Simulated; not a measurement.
# Se: energies, forces and stress near the listed structure

How do energy, forces, pressure and gap of Se change under further strains and shifts, swapped elements? Each case is one self-consistent run.

Program: an electronic-structure code. Level of theory: DFT PBE, scalar-relativistic, plane waves, PAW. These are calculated values, not measurements.

1 further run of the same task is left out (it didn't finish).

**1. The system as given**

Symmetry: Pm-3m, No. 221, cubic system. The conventional cell has a = 2.811 Å, b = 2.811 Å, c = 2.811 Å, α = 90.00°, β = 90.00°, γ = 90.00°. Se (site symmetry m-3m) is surrounded by 6 Se at 2.81 Å.

Coordinates:

```cif
data_structure
_symmetry_space_group_name_H-M 'Pm-3m'
_symmetry_Int_Tables_number 221
_cell_length_a 2.8106
_cell_length_b 2.8106
_cell_length_c 2.8106
_cell_angle_alpha 90.000
_cell_angle_beta 90.000
_cell_angle_gamma 90.000
_cell_volume 22.20
loop_
_atom_site_label
_atom_site_type_symbol
_atom_site_symmetry_multiplicity
_atom_site_Wyckoff_symbol
_atom_site_fract_x
_atom_site_fract_y
_atom_site_fract_z
_atom_site_occupancy
Se1 Se 1 a 0.00000 0.00000 0.00000 1
```

The structure comes from the Materials Project (structure only).

**2. Substitution of an element, cell strained: Se → S, first probe**

What differs from the listed cell: S takes all sites of Se, and lengths are scaled by 0.925 as a first guess of the size; strain xx, yy, zz, yz, xz, xy = -0.9, -0.9, -0.9, +0.0, +0.0, +0.0 %.

input.yaml reads:

```yaml
crystal:
  lattice:
    - [2.5767108266, 0.0, 0.0]
    - [0.0, 2.5767108266, 0.0]
    - [0.0, 0.0, 2.5767108266]
  atoms:
    - { symbol: S, position: [0.0, 0.0, 0.0] }
basis:
  ecutwfc: 420
kpoints:
  mp_grid: { grid: [8, 8, 8] }
hamiltonian:
  xc: pbe
scf:
  occupations: { method: gaussian, width: 0.1 }
output:
  forces: true
  stress: true
  eigenvalues: true
```

Launch:

```console
$ dft run input.yaml --threads 1 --pin off --max-ram 1331MiB --backend cpu --events-out ev --progress --plain --runs-dir out
```

What it wrote:

```text
[... 30 lines left out ...]
SCF 1 converged in 6 iterations: F = -901.451818 eV  dr2 = 1.15e-10
SCF converged after 6 iterations
Free energy (F): -901.451818 eV
Harris-Foulkes:  -901.451818 eV  (|F-HF|=6.73e-11)
Internal energy: -901.445659 eV  (E = F + TS)
E sigma→0 (E₀):  -901.448738 eV
Entropy (-TS):   -0.006159 eV (-6.159 meV/atom)
Fermi energy:    8.542982 eV
--- Per-component energies (eV) ---
  E_band       = 9.042122
  E_kinetic    = 104.351876
  E_local      = -73.619620  (includes V_loc(G=0)·N_el)
  E_nonlocal   = 29.573466
  E_hartree    = 19.961261
  E_xc         = -96.194032
  E_vxc        = -86.290554  (∫ρ·V_xc dr)
  E_paw        = -600.112351  (= ΣΔE_a)
  E_vpaw       = -4.895654  (= ΣTr[D̂ρ^β])
  E_aug_tail   = 0.000002  (compensation charges beyond the density's cutoff)
  E_ewald      = -285.406260
  E_smearing   = -0.006159  (= −TS)
  E_closure    = 0.000000  (closes the sum)
  Σ components = -901.451818   (vs F -901.451818, Δ=0.00e0)
--- Forces (eV/Å), atoms counted from 1 ---
  atom   1  S      0.00000000    -0.00000000     0.00000000
  max |Σ_I F_I| component: 1.03e-33 eV/Å
--- Stress (GPa, compression-positive) ---
        1.599841       0.000000       0.000000
        0.000000       1.599841       0.000000
        0.000000       0.000000       1.599841
  P = ⅓ Tr σ = 1.5998 GPa (15.998 kbar)
--- Band table (eV; the first three rows and the last of 35) ---
  k-point 0: bands = ["-8.5169", "9.9837", "9.9837", "9.9837", "15.7052", "15.7052", "18.8540"]
  k-point 1: bands = ["-8.2425", "7.7664", "10.1664", "10.1664", "15.9314", "17.3656", "20.0710"]
  k-point 2: bands = ["-7.4627", "4.4071", "10.6550", "10.6550", "16.5453", "18.8976", "23.3667"]
  k-point 34: bands = ["-0.0576", "4.6949", "4.6949", "4.6949", "14.1621", "14.1621", "14.1621"]
```

It took 0.98 s on 1 thread of an x86-64 CPU, shared host; peak memory 0.26 GiB.

**3. One element swapped, cell strained: Se → S**

Changes to input.yaml since step 2:

```diff
@@ -10,3 +10,3 @@
 kpoints:
-  mp_grid: { grid: [8, 8, 8] }
+  mp_grid: { grid: [16, 16, 16] }
 hamiltonian:
@@ -19 +19,6 @@
   eigenvalues: true
+  populations: true
+  write_density: true
+  write_potential: true
+  elf: true
+  volumetric_format: npy
```

Launch:

```console
$ dft run input.yaml --threads 1 --pin off --max-ram 1331MiB --backend cpu --events-out ev --progress --plain --runs-dir out
```

What it wrote (excerpt; [...] marks lines left out):

```text
Warning: RAYON_NUM_THREADS=1 ignored (pool sized by the plan → 1); use --threads N
[...]
Pseudopotentials: kind: paw
Pseudopotential: S, paw, valence charge 6, recommended cutoff 420 eV (normal), S.paw
Functional definition: PBE
[...]
Crystal: 1 atoms, lattice volume = 17.108 Å³
Basis set: ecut = 420 eV, 341 PW (Γ), exchange–correlation on 36×36×36 points (8 copies of the dense FFT grid, shifted against one another)
Bands: 7, of which v1, the nominal top of the filled ones, is band 3 counted from 1 (2 counted from 0)
Symmetry: 48 space group operations
Space group: Pm-3m (ITA 221), of the structure as read, at distance tolerance 2.6e-5 Å
k-points: 165 of 4096
[...]
SCF iter   1: F=—  HF=-901.464825 eV  |F-HF|=—  |Δ(HF+E_count)|=         —  Δρ=1.67e-3  dr2=2.21e-4  ethr=1.77e-3  ⟨swp⟩=6.5  Hψ=10359  notcnv=0
[...]
SCF iter   6: F=-901.465433 eV  HF=-901.465433 eV  |F-HF|=1.27e-9  |Δ(HF+E_count)|=   2.56e-9  Δρ=3.28e-6  dr2=2.11e-9  ethr=1.82e-10  ⟨swp⟩=4.6  Hψ=5173  notcnv=0
[...]
SCF converged after 6 iterations
Free energy (F): -901.465433 eV
[...]
E sigma→0 (E₀):  -901.464932 eV
Entropy (-TS):   -0.001001 eV (-1.001 meV/atom)
Fermi energy:    8.396779 eV
[...]
--- Forces (eV/Å), atoms counted from 1 ---
  atom   1  S     -0.00000000    -0.00000000     0.00000000
[...]
--- Stress (GPa, compression-positive) ---
        0.294454      -0.000000       0.000000
        0.000000       0.294454       0.000000
        0.000000       0.000000       0.294454
  P = ⅓ Tr σ = 0.2945 GPa (2.945 kbar)
--- Band table (eV; the first three rows and the last of 165) ---
  k-point 0: bands = ["-8.5247", "9.9743", "9.9743", "9.9743", "15.6999", "15.6999", "18.8471"]
[...]
--- Löwdin populations: 1 site ---
  site symbol       q [e]
     0      S      5.9415
  spilling = 0.009751 (of n_electrons = 6.000000)
```

Wall time 4.2 s (1 thread of an x86-64 CPU, shared host); peak memory 0.3 GiB.

Per atom:

| atom | Löwdin electrons |
| --- | --- |
| S1 | 5.94 |

Density in a lattice plane of the grid's cell (edges 2.58 and 2.58 Å, at 0.000 of the third edge), which holds S.

Values in e/Å³, 12 rows by 12 columns:
```
0.40 0.67 1.04 1.02 0.72 0.47 0.38 0.47 0.72 1.02 1.04 0.67
0.97 1.04 1.06 0.86 0.57 0.37 0.30 0.37 0.57 0.86 1.06 1.04
1.06 1.02 0.86 0.62 0.40 0.26 0.22 0.26 0.40 0.62 0.86 1.02
0.78 0.72 0.57 0.40 0.26 0.17 0.15 0.17 0.26 0.40 0.57 0.72
0.51 0.47 0.37 0.26 0.17 0.12 0.11 0.12 0.17 0.26 0.37 0.47
0.41 0.38 0.30 0.22 0.15 0.11 0.09 0.11 0.15 0.22 0.30 0.38
0.51 0.47 0.37 0.26 0.17 0.12 0.11 0.12 0.17 0.26 0.37 0.47
0.78 0.72 0.57 0.40 0.26 0.17 0.15 0.17 0.26 0.40 0.57 0.72
1.06 1.02 0.86 0.62 0.40 0.26 0.22 0.26 0.40 0.62 0.86 1.02
0.97 1.04 1.06 0.86 0.57 0.37 0.30 0.37 0.57 0.86 1.06 1.04
0.40 0.67 1.04 1.02 0.72 0.47 0.38 0.47 0.72 1.02 1.04 0.67
0.02 0.40 0.97 1.06 0.78 0.51 0.41 0.51 0.78 1.06 0.97 0.40
```
Columns run along the first of these edges and rows up along the second, over one cell in 12 and 12 even steps from the bottom left corner. Atoms in the plane (fractional): S at (0.00, 0.00).

ELF in the same plane.

Values, 12 rows by 12 columns:
```
0.07 0.22 0.62 0.83 0.81 0.63 0.50 0.63 0.81 0.83 0.62 0.22
0.51 0.62 0.77 0.83 0.75 0.54 0.41 0.54 0.75 0.83 0.77 0.62
0.82 0.83 0.83 0.78 0.64 0.41 0.29 0.41 0.64 0.78 0.83 0.83
0.82 0.81 0.75 0.64 0.45 0.25 0.17 0.25 0.45 0.64 0.75 0.81
0.66 0.63 0.54 0.41 0.25 0.13 0.09 0.13 0.25 0.41 0.54 0.63
0.53 0.50 0.41 0.29 0.17 0.09 0.06 0.09 0.17 0.29 0.41 0.50
0.66 0.63 0.54 0.41 0.25 0.13 0.09 0.13 0.25 0.41 0.54 0.63
0.82 0.81 0.75 0.64 0.45 0.25 0.17 0.25 0.45 0.64 0.75 0.81
0.82 0.83 0.83 0.78 0.64 0.41 0.29 0.41 0.64 0.78 0.83 0.83
0.51 0.62 0.77 0.83 0.75 0.54 0.41 0.54 0.75 0.83 0.77 0.62
0.07 0.22 0.62 0.83 0.81 0.63 0.50 0.63 0.81 0.83 0.62 0.22
0.02 0.07 0.51 0.82 0.82 0.66 0.53 0.66 0.82 0.82 0.51 0.07
```
Columns run along the first of these edges and rows up along the second, over one cell in 12 and 12 even steps from the bottom left corner. Atoms in the plane (fractional): S at (0.00, 0.00).

Both are smooth fields of the valence electrons: close to the nuclei they are not physical.

Maxima of ELF outside the ion cores: 0.86 in the shell around S, 0.8 Å from S.

**4. Variant: ecutwfc 500 eV**

Changes to input.yaml since step 3:

```diff
@@ -8,3 +8,3 @@
 basis:
-  ecutwfc: 420
+  ecutwfc: "500 eV"
 kpoints:
@@ -17,8 +17,3 @@
   forces: true
+  eigenvalues: true
   stress: true
-  eigenvalues: true
-  populations: true
-  write_density: true
-  write_potential: true
-  elf: true
-  volumetric_format: npy
```

Launch:

```console
$ dft run input.yaml --threads 1 --pin off --max-ram 1331MiB --backend cpu --events-out ev --progress --plain --runs-dir out
```

What it wrote (excerpt; [...] marks lines left out):

```text
Warning: RAYON_NUM_THREADS=1 ignored (pool sized by the plan → 1); use --threads N
[...]
Pseudopotentials: kind: paw
Pseudopotential: S, paw, valence charge 6, recommended cutoff 420 eV (normal), S.paw
Functional definition: PBE
[...]
Crystal: 1 atoms, lattice volume = 17.108 Å³
Basis set: ecut = 500 eV, 461 PW (Γ), exchange–correlation on 40×40×40 points (8 copies of the dense FFT grid, shifted against one another)
Bands: 7, of which v1, the nominal top of the filled ones, is band 3 counted from 1 (2 counted from 0)
Symmetry: 48 space group operations
Space group: Pm-3m (ITA 221), of the structure as read, at distance tolerance 2.6e-5 Å
k-points: 165 of 4096
[...]
SCF iter   1: F=—  HF=-901.465189 eV  |F-HF|=—  |Δ(HF+E_count)|=         —  Δρ=1.69e-3  dr2=2.28e-4  ethr=1.77e-3  ⟨swp⟩=6.4  Hψ=10363  notcnv=0
[...]
SCF iter   6: F=-901.465603 eV  HF=-901.465603 eV  |F-HF|=8.56e-10  |Δ(HF+E_count)|=  8.85e-10  Δρ=2.70e-6  dr2=1.45e-9  ethr=1.12e-10  ⟨swp⟩=1.7  Hψ=3699  notcnv=0
[...]
SCF converged after 6 iterations
Free energy (F): -901.465603 eV
[...]
E sigma→0 (E₀):  -901.465102 eV
Entropy (-TS):   -0.001001 eV (-1.001 meV/atom)
Fermi energy:    8.396738 eV
[...]
--- Forces (eV/Å), atoms counted from 1 ---
  atom   1  S      0.00000000    -0.00000000    -0.00000000
[...]
--- Stress (GPa, compression-positive) ---
        0.292071      -0.000000       0.000000
       -0.000000       0.292071      -0.000000
        0.000000      -0.000000       0.292071
  P = ⅓ Tr σ = 0.2921 GPa (2.921 kbar)
--- Band table (eV; the first three rows and the last of 165) ---
  k-point 0: bands = ["-8.5247", "9.9743", "9.9743", "9.9743", "15.6996", "15.6996", "18.8470"]
[...]
```

Wall time 3.6 s (1 thread of an x86-64 CPU, shared host); peak memory 0.31 GiB.

| run | ending | energy change | pressure (GPa) | gap (eV) | force (eV/Å) | cycles | time |
| --- | --- | --- | --- | --- | --- | --- | --- |
| step 3 | converged | 0 | 0.3 | 0.00 | 0.00 | 6 | 4.2 s |
| variant | converged | -0.2 meV/atom | 0.3 | 0.00 | 0.00 | 6 | 3.6 s |

Changing the cutoff leaves the energy as it was (-0.2 meV/atom).

**5. A distortion of lower symmetry**

Against the listed cell: strain xx, yy, zz, yz, xz, xy = +0.7, +0.7, +0.7, -4.0, -4.0, +4.0 %.

input.yaml reads:

```yaml
crystal:
  lattice:
    - [2.8293937922, 0.1124225208, -0.1124225208]
    - [0.1124225208, 2.8293937922, -0.1124225208]
    - [-0.1124225208, -0.1124225208, 2.8293937922]
  atoms:
    - { symbol: Se, position: [0.0, 0.0, 0.0] }
basis:
  ecutwfc: 420
kpoints:
  mp_grid: { grid: [15, 15, 15] }
hamiltonian:
  xc: pbe
scf:
  occupations: { method: gaussian, width: 0.1 }
output:
  forces: true
  stress: true
  eigenvalues: true
```

Launch:

```console
$ dft run input.yaml --threads 1 --pin off --max-ram 1331MiB --backend cpu --events-out ev --progress --plain --runs-dir out
```

What it wrote (excerpt; [...] marks lines left out):

```text
Warning: RAYON_NUM_THREADS=1 ignored (pool sized by the plan → 1); use --threads N
[...]
Pseudopotentials: kind: paw
Pseudopotential: Se, paw, valence charge 16, recommended cutoff 420 eV (normal), Se.paw
Functional definition: PBE
[...]
Crystal: 1 atoms, lattice volume = 22.546 Å³
Basis set: ecut = 420 eV, 437 PW (Γ), exchange–correlation on 40×40×40 points (8 copies of the dense FFT grid, shifted against one another)
Bands: 12, of which v1, the nominal top of the filled ones, is band 8 counted from 1 (7 counted from 0)
Symmetry: 12 space group operations
Space group: R-3m (ITA 166), of the structure as read, at distance tolerance 2.8e-5 Å
k-points: 344 of 3375
[...]
SCF iter   1: F=—  HF=-5468.895741 eV  |F-HF|=—  |Δ(HF+E_count)|=         —  Δρ=1.23e-3  dr2=3.07e-4  ethr=1.77e-3  ⟨swp⟩=5.2  Hψ=25028  notcnv=0
[...]
SCF iter   6: F=-5468.895887 eV  HF=-5468.895887 eV  |F-HF|=5.79e-10  |Δ(HF+E_count)|=   1.38e-7  Δρ=1.13e-6  dr2=1.44e-10  ethr=6.25e-10  ⟨swp⟩=5.2  Hψ=19707  notcnv=0
[...]
SCF converged after 6 iterations
Free energy (F): -5468.895887 eV
[...]
E sigma→0 (E₀):  -5468.894755 eV
Entropy (-TS):   -0.002263 eV (-2.263 meV/atom)
Fermi energy:    9.746620 eV
[...]
--- Forces (eV/Å), atoms counted from 1 ---
  atom   1  Se     0.00000000     0.00000000     0.00000000
[...]
--- Stress (GPa, compression-positive) ---
       -0.270610      -0.912157       0.912157
       -0.912157      -0.270610       0.912157
        0.912157       0.912157      -0.270610
  P = ⅓ Tr σ = -0.2706 GPa (-2.706 kbar)
--- Band table (eV; the first three rows and the last of 344) ---
  k-point 0: bands = ["-38.7628", "-38.7628", "-38.7560", "-38.7171", "-38.7171", "-6.2203", "11.0523", "11.0523", "11.6564", "17.7394", "17.7413", "17.7413"]
[...]
```

It took 9.9 s on 1 thread of an x86-64 CPU, shared host; peak memory 0.38 GiB.

**6. Changed: mp_grid.grid [10, 10, 10], xc r2scan, ecutwfc left out**

Changes to input.yaml since step 5:

```diff
@@ -7,8 +7,6 @@
     - { symbol: Se, position: [0.0, 0.0, 0.0] }
-basis:
-  ecutwfc: 420
 kpoints:
-  mp_grid: { grid: [15, 15, 15] }
+  mp_grid: { grid: [10, 10, 10] }
 hamiltonian:
-  xc: pbe
+  xc: r2scan
 scf:
@@ -17,3 +15,3 @@
   forces: true
+  eigenvalues: true
   stress: true
-  eigenvalues: true
```

Launch:

```console
$ dft run input.yaml --threads 1 --pin off --max-ram 1331MiB --backend cpu --events-out ev --progress --plain --runs-dir out
```

What it wrote (excerpt; [...] marks lines left out):

```text
Warning: RAYON_NUM_THREADS=1 ignored (pool sized by the plan → 1); use --threads N
[...]
Pseudopotentials: kind: paw
Pseudopotential: Se, paw, valence charge 16, recommended cutoff 500 eV (meta_gga), Se.paw
Functional definition: r2SCAN
[...]
Crystal: 1 atoms, lattice volume = 22.546 Å³
Basis set: ecut = 500 eV, 559 PW (Γ), exchange–correlation on 96×96×96 points (64 copies of the dense FFT grid, shifted against one another)
Bands: 12, of which v1, the nominal top of the filled ones, is band 8 counted from 1 (7 counted from 0)
Symmetry: 12 space group operations
Space group: R-3m (ITA 166), of the structure as read, at distance tolerance 2.8e-5 Å
k-points: 116 of 1000
[...]
SCF iter   1: F=—  HF=-5477.856568 eV  |F-HF|=—  |Δ(HF+E_count)|=         —  Δρ=2.70e-3  dr2=1.45e-3  dr2_τ=9.49e-4  ethr=1.77e-3  ⟨swp⟩=5.1  Hψ=8404  notcnv=0
[...]
SCF iter   6: F=-5477.861205 eV  HF=-5477.861205 eV  |F-HF|=1.04e-10  |Δ(HF+E_count)|=   9.46e-9  Δρ=3.37e-7  dr2=1.32e-11  dr2_τ=8.26e-13  ethr=3.48e-11  ⟨swp⟩=1.6  Hψ=4477  notcnv=0
[...]
SCF converged after 6 iterations
Free energy (F): -5477.861205 eV
[...]
E sigma→0 (E₀):  -5477.859931 eV
Entropy (-TS):   -0.002547 eV (-2.547 meV/atom)
Fermi energy:    9.628040 eV
[...]
--- Forces (eV/Å), atoms counted from 1 ---
  atom   1  Se     0.00000000     0.00000000     0.00000000
[...]
--- Stress (GPa, compression-positive) ---
       -1.272167      -0.864182       0.864182
       -0.864182      -1.272167       0.864182
        0.864182       0.864182      -1.272167
  P = ⅓ Tr σ = -1.2722 GPa (-12.722 kbar)
--- Band table (eV; the first three rows and the last of 116) ---
  k-point 0: bands = ["-39.8888", "-39.8888", "-39.8781", "-39.8370", "-39.8370", "-7.1168", "10.9045", "10.9045", "11.5900", "17.9948", "17.9948", "18.4127"]
[...]
```

Run time: 7.8 s. Hardware: 1 thread of an x86-64 CPU, shared host; peak memory 0.39 GiB.

| run | ending | energy change | pressure (GPa) | gap (eV) | force (eV/Å) | cycles | time |
| --- | --- | --- | --- | --- | --- | --- | --- |
| step 5 | converged | - | -0.3 | 0.00 | 0.00 | 6 | 9.9 s |
| variant | converged | not comparable | -1.3 | 0.00 | 0.00 | 6 | 7.8 s |

A change of functional puts the total energy on another scale; the pressure goes from -0.3 to -1.3 GPa. The k-point mesh and cutoff changed too.

**7. Substitution of an element, cell strained: Se → O, first probe**

Against the listed cell: O takes all sites of Se, and lengths are scaled by 0.730 as a first guess of the size; strain xx, yy, zz, yz, xz, xy = -2.4, -2.4, -2.4, +0.0, +0.0, +0.0 %.

input.yaml reads:

```yaml
crystal:
  lattice:
    - [2.0020390812, 0.0, 0.0]
    - [0.0, 2.0020390812, 0.0]
    - [0.0, 0.0, 2.0020390812]
  atoms:
    - { symbol: O, position: [0.0, 0.0, 0.0] }
basis:
  ecutwfc: 420
kpoints:
  mp_grid: { grid: [8, 8, 8] }
hamiltonian:
  xc: pbe
scf:
  occupations: { method: gaussian, width: 0.1 }
output:
  forces: true
  stress: true
  eigenvalues: true
```

Launch:

```console
$ dft run input.yaml --threads 1 --pin off --max-ram 1331MiB --backend cpu --events-out ev --progress --plain --runs-dir out
```

What it wrote (excerpt; [...] marks lines left out):

```text
[...]
SCF converged after 6 iterations
Free energy (F): -563.086572 eV
[...]
E sigma→0 (E₀):  -563.085106 eV
Entropy (-TS):   -0.002932 eV (-2.932 meV/atom)
Fermi energy:    5.541021 eV
[...]
--- Forces (eV/Å), atoms counted from 1 ---
  atom   1  O     -0.00000000     0.00000000     0.00000000
[...]
--- Stress (GPa, compression-positive) ---
       -1.787414       0.000000       0.000000
        0.000000      -1.787414       0.000000
        0.000000       0.000000      -1.787414
  P = ⅓ Tr σ = -1.7874 GPa (-17.874 kbar)
--- Band table (eV; the first three rows and the last of 35) ---
  k-point 0: bands = ["-16.6964", "6.4186", "6.4186", "6.4186", "21.2152", "32.3870", "32.3870"]
[...]
```

Wall time 0.82 s (1 thread of an x86-64 CPU, shared host); peak memory 0.26 GiB.

**8. One element swapped, cell strained: Se → O**

Changes to input.yaml since step 7:

```diff
@@ -10,3 +10,3 @@
 kpoints:
-  mp_grid: { grid: [8, 8, 8] }
+  mp_grid: { grid: [20, 20, 20] }
 hamiltonian:
```

Launch:

```console
$ dft run input.yaml --threads 1 --pin off --max-ram 1331MiB --backend cpu --events-out ev --progress --plain --runs-dir out
```

What it wrote (excerpt; [...] marks lines left out):

```text
Warning: RAYON_NUM_THREADS=1 ignored (pool sized by the plan → 1); use --threads N
[...]
Pseudopotentials: kind: paw
Pseudopotential: O, paw, valence charge 6, recommended cutoff 420 eV (normal), O.paw
Functional definition: PBE
[...]
Crystal: 1 atoms, lattice volume = 8.024 Å³
Basis set: ecut = 420 eV, 171 PW (Γ), exchange–correlation on 30×30×30 points (8 copies of the dense FFT grid, shifted against one another)
Bands: 7, of which v1, the nominal top of the filled ones, is band 3 counted from 1 (2 counted from 0)
Symmetry: 48 space group operations
Space group: Pm-3m (ITA 221), of the structure as read, at distance tolerance 2.0e-5 Å
k-points: 286 of 8000
[...]
SCF iter   1: F=—  HF=-563.070144 eV  |F-HF|=—  |Δ(HF+E_count)|=         —  Δρ=2.92e-3  dr2=3.53e-4  ethr=1.77e-3  ⟨swp⟩=5.0  Hψ=14158  notcnv=0
[...]
SCF iter   6: F=-563.070165 eV  HF=-563.070165 eV  |F-HF|=8.94e-9  |Δ(HF+E_count)|=   1.03e-7  Δρ=1.82e-5  dr2=1.75e-8  ethr=3.52e-10  ⟨swp⟩=2.0  Hψ=6535  notcnv=0
[...]
SCF converged after 6 iterations
Free energy (F): -563.070165 eV
[...]
E sigma→0 (E₀):  -563.068933 eV
Entropy (-TS):   -0.002465 eV (-2.465 meV/atom)
Fermi energy:    5.398131 eV
[...]
--- Forces (eV/Å), atoms counted from 1 ---
  atom   1  O      0.00000000     0.00000000     0.00000000
[...]
--- Stress (GPa, compression-positive) ---
       -1.479416      -0.000000       0.000000
        0.000000      -1.479416       0.000000
        0.000000       0.000000      -1.479416
  P = ⅓ Tr σ = -1.4794 GPa (-14.794 kbar)
--- Band table (eV; the first three rows and the last of 286) ---
  k-point 0: bands = ["-16.6985", "6.4160", "6.4160", "6.4160", "21.2115", "32.3851", "32.3851"]
[...]
```

Run time: 3.2 s. Hardware: 1 thread of an x86-64 CPU, shared host; peak memory 0.28 GiB.

(Part 1 of 2 ends here.)
